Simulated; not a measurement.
# Ni2Ge: a trial structure relaxed, part 2 of 2

Aim: relax Ni2Ge from this start, structure listed in a database for this formula (Pnma, No. 62), and see where it ends.

DFT PBE, scalar-relativistic, plane waves, PAW. The steps go on from the part before.

## (4) Full relaxation

File input.yaml:

```yaml
crystal:
  lattice:
    - [5.1498295598, 0.0, 0.0]
    - [0.0, 3.8452311547, 0.0]
    - [0.0, 0.0, 7.2624348395]
  atoms:
    - { symbol: Ni, position: [0.1713172471, 0.75, 0.4402173326] }
    - { symbol: Ni, position: [0.8286827529, 0.25, 0.5597826674] }
    - { symbol: Ni, position: [0.6713172471, 0.75, 0.0597826674] }
    - { symbol: Ni, position: [0.3286827529, 0.25, 0.9402173326] }
    - { symbol: Ni, position: [0.5441443494, 0.75, 0.7065908688] }
    - { symbol: Ni, position: [0.4558556506, 0.25, 0.2934091312] }
    - { symbol: Ni, position: [0.0441443494, 0.75, 0.7934091312] }
    - { symbol: Ni, position: [0.9558556506, 0.25, 0.2065908688] }
    - { symbol: Ge, position: [0.2122036952, 0.75, 0.1136042014] }
    - { symbol: Ge, position: [0.7877963048, 0.25, 0.8863957986] }
    - { symbol: Ge, position: [0.7122036952, 0.75, 0.3863957986] }
    - { symbol: Ge, position: [0.2877963048, 0.25, 0.6136042014] }
basis:
  ecutwfc: 420
kpoints:
  mp_grid: { grid: [8, 10, 6] }
hamiltonian:
  xc: pbe
scf:
  occupations: { method: gaussian, width: 0.1 }
output:
  forces: true
  stress: true
  eigenvalues: true
relax:
  adjacent_minimum: "off"
  f_tol: 0.01
  max_steps: 80
  cell: { stress_tol: 0.05 }
```

Run with:

```sh
$ dft run input.yaml --threads 4 --pin off --max-ram 10240MiB --backend cpu --events-out ev --progress --plain --runs-dir out
```

Log, shortened:

```text
Warning: RAYON_NUM_THREADS=4 ignored (pool sized by the plan → 4); use --threads N
[...]
Pseudopotentials: kind: paw
Pseudopotential: Ni, paw, valence charge 18, recommended cutoff 420 eV (normal), Ni.paw
Pseudopotential: Ge, paw, valence charge 14, recommended cutoff 420 eV (normal), Ge.paw
Functional definition: PBE
[...]
Crystal: 12 atoms, lattice volume = 143.813 Å³
Basis set: ecut = 420 eV, 2841 PW (Γ), exchange–correlation on 72×54×100 points (8 copies of the dense FFT grid, shifted against one another)
Bands: 120, of which v1, the nominal top of the filled ones, is band 100 counted from 1 (99 counted from 0)
Symmetry: 8 space group operations
Space group: Pnma (ITA 62), of the structure as read, at distance tolerance 5.2e-5 Å
k-points: 120 of 480
[...]
  cell:  # Å, volume = 143.8557 Å³
    - [5.155461664619668, 0.0, 0.0]
    - [0.0, 3.835363700330781, 0.0]
    - [0.0, 0.0, 7.275332191214507]
  atoms:
    - { symbol: Ni, position: [0.17109711211325812, 0.75, 0.4396828721271218] }
    - { symbol: Ni, position: [0.8289028878867417, 0.25, 0.560317127872878] }
    - { symbol: Ni, position: [0.671097112113258, 0.75, 0.06031712787287816] }
    - { symbol: Ni, position: [0.3289028878867418, 0.25, 0.9396828721271218] }
    - { symbol: Ni, position: [0.5435668244994873, 0.75, 0.707318370848394] }
    - { symbol: Ni, position: [0.45643317550051266, 0.25, 0.2926816291516059] }
    - { symbol: Ni, position: [0.043566824499487365, 0.75, 0.7926816291516058] }
    - { symbol: Ni, position: [0.9564331755005124, 0.25, 0.20731837084839402] }
    - { symbol: Ge, position: [0.21197328989845482, 0.75, 0.11333667279834157] }
    - { symbol: Ge, position: [0.788026710101545, 0.25, 0.8866633272016581] }
    - { symbol: Ge, position: [0.7119732898984549, 0.75, 0.38666332720165836] }
    - { symbol: Ge, position: [0.2880267101015452, 0.25, 0.6133366727983417] }
```

Run time: 86 s. Hardware: 4 threads of Intel Xeon 6975P-C (Granite Rapids), shared host; peak memory 1.8 GiB.

The steps of the relaxation:

| step | energy from step 1 (eV/cell) | largest force component (eV/Å) | pressure (GPa) | volume (Å³) |
| --- | --- | --- | --- | --- |
| 1 | 0.0000 | 0.0193 | 0.06 | 143.81 |
| 2 | -0.0006 | 0.0144 | 0.02 | 143.85 |
| 3 | -0.0010 | 0.0025 | 0.06 | 143.81 |
| 4 | -0.0010 | 0.0011 | 0.00 | 143.86 |
| 5 | -0.0010 | 0.0011 | 0.00 | 143.86 |

Step 1 is the start. Step 5 repeats the geometry before it on a plane-wave basis chosen anew for that cell, so its energy need not be comparable with the rows above.

|  | before | after | change |
| --- | --- | --- | --- |
| a (Å) | 5.150 | 5.155 | +0.1 % |
| b (Å) | 3.845 | 3.835 | -0.3 % |
| c (Å) | 7.262 | 7.275 | +0.2 % |
| volume (Å³/atom) | 11.98 | 11.99 | 0.0 % |
| shortest distance (Å) | 2.375 | 2.374 | 0.0 % |
| space group (0.01 Å) | Pnma | Pnma | same |

Forces and stress were held to the start's 8 operations: a distortion of lower symmetry was not tested.

## (5) Changing settings: pseudopotentials.kind nc, pseudopotentials.accuracy standard, ecutwfc left out

input.yaml: that of step 4 with these lines changed.

```diff
@@ -18,4 +18,2 @@
     - { symbol: Ge, position: [0.2877963048, 0.25, 0.6136042014] }
-basis:
-  ecutwfc: 420
 kpoints:
@@ -24,2 +22,3 @@
   xc: pbe
+  pseudopotentials: { kind: nc, accuracy: standard }
 scf:
@@ -28,4 +27,4 @@
   forces: true
+  eigenvalues: true
   stress: true
-  eigenvalues: true
 relax:
```

Run with:

```sh
$ dft run input.yaml --threads 4 --pin off --max-ram 10240MiB --backend cpu --events-out ev --progress --plain --runs-dir out
```

Log, shortened:

```text
Warning: RAYON_NUM_THREADS=4 ignored (pool sized by the plan → 4); use --threads N
[...]
Pseudopotentials: kind: nc
Pseudopotential: Ni, nc, valence charge 18, recommended cutoff 1333.357926 eV (normal), Ni.nc.paw (PseudoDojo's, or run here from an input of PseudoDojo's; its table is named by hamiltonian.pseudopotentials.accuracy)
Pseudopotential: Ge, nc, valence charge 14, recommended cutoff 1061.244064 eV (normal), Ge.nc.paw (PseudoDojo's, or run here from an input of PseudoDojo's; its table is named by hamiltonian.pseudopotentials.accuracy)
[... 1 set-up line as earlier in the session ...]
[...]
Crystal: 12 atoms, lattice volume = 143.813 Å³
Basis set: ecut = 1333.357926 eV, 15919 PW (Γ), exchange–correlation on 128×96×180 points (8 copies of the dense FFT grid, shifted against one another)
Bands: 120, of which v1, the nominal top of the filled ones, is band 100 counted from 1 (99 counted from 0)
[... 1 set-up line as earlier in the session ...]
[...]
  cell:  # Å, volume = 144.0119 Å³
    - [5.155213237703561, 0.0, 0.0]
    - [0.0, 3.8379084265324237, 0.0]
    - [0.0, 0.0, 7.278756359620939]
  atoms:
    - { symbol: Ni, position: [0.17114807181708294, 0.75, 0.43975629079820194] }
    - { symbol: Ni, position: [0.8288519281829169, 0.25, 0.5602437092017982] }
    - { symbol: Ni, position: [0.6711480718170827, 0.75, 0.06024370920179814] }
    - { symbol: Ni, position: [0.3288519281829169, 0.25, 0.9397562907982019] }
    - { symbol: Ni, position: [0.543687247199598, 0.75, 0.7075157490812964] }
    - { symbol: Ni, position: [0.4563127528004018, 0.25, 0.29248425091870367] }
    - { symbol: Ni, position: [0.04368724719959817, 0.75, 0.7924842509187037] }
    - { symbol: Ni, position: [0.9563127528004015, 0.25, 0.20751574908129639] }
    - { symbol: Ge, position: [0.211840793144162, 0.75, 0.11337024065379037] }
    - { symbol: Ge, position: [0.7881592068558378, 0.25, 0.8866297593462097] }
    - { symbol: Ge, position: [0.7118407931441619, 0.75, 0.3866297593462097] }
    - { symbol: Ge, position: [0.28815920685583796, 0.25, 0.6133702406537904] }
```

It took 5.1 min on 4 threads of Intel Xeon 6975P-C (Granite Rapids), shared host; peak memory 5.9 GiB.

| run | ending | energy change | pressure (GPa) | gap (eV) | force (eV/Å) | cycles | time |
| --- | --- | --- | --- | --- | --- | --- | --- |
| step 4 | converged | - | 0.0 | 0.00 | 0.00 | - | 86 s |
| variant | converged | not comparable | 0.0 | 0.00 | 0.00 | - | 5.1 min |

Total energies don't compare across a change of potentials; the final volume goes from 143.86 to 144.01 Å³. The cutoff changed too. Cost: 5.1 min against 86 s.

## (6) Results

This closing draws on all 2 parts. Changes of volume or cell count from the first structure of part 1.

Formation energies count from the elements, computed with the same settings in runs not shown here.

| quantity | value |
| --- | --- |
| cell | a = 5.155 Å, b = 3.835 Å, c = 7.275 Å, α = 90.00°, β = 90.00°, γ = 90.00° |
| space group | Pnma (No. 62) |
| volume | 11.99 Å³/atom |
| gap on the mesh | none (metal) |
| formation energy from the elements | -0.298 eV/atom |

The space group stayed Pnma, and from the first guess the volume went from 11.55 to 11.99 Å³/atom. With -0.30 eV/atom it lies under the elements, which doesn't yet make it stable against other compounds of them. A spin-polarised run here lost its starting moments, which speaks against magnetism, though one start doesn't rule it out.
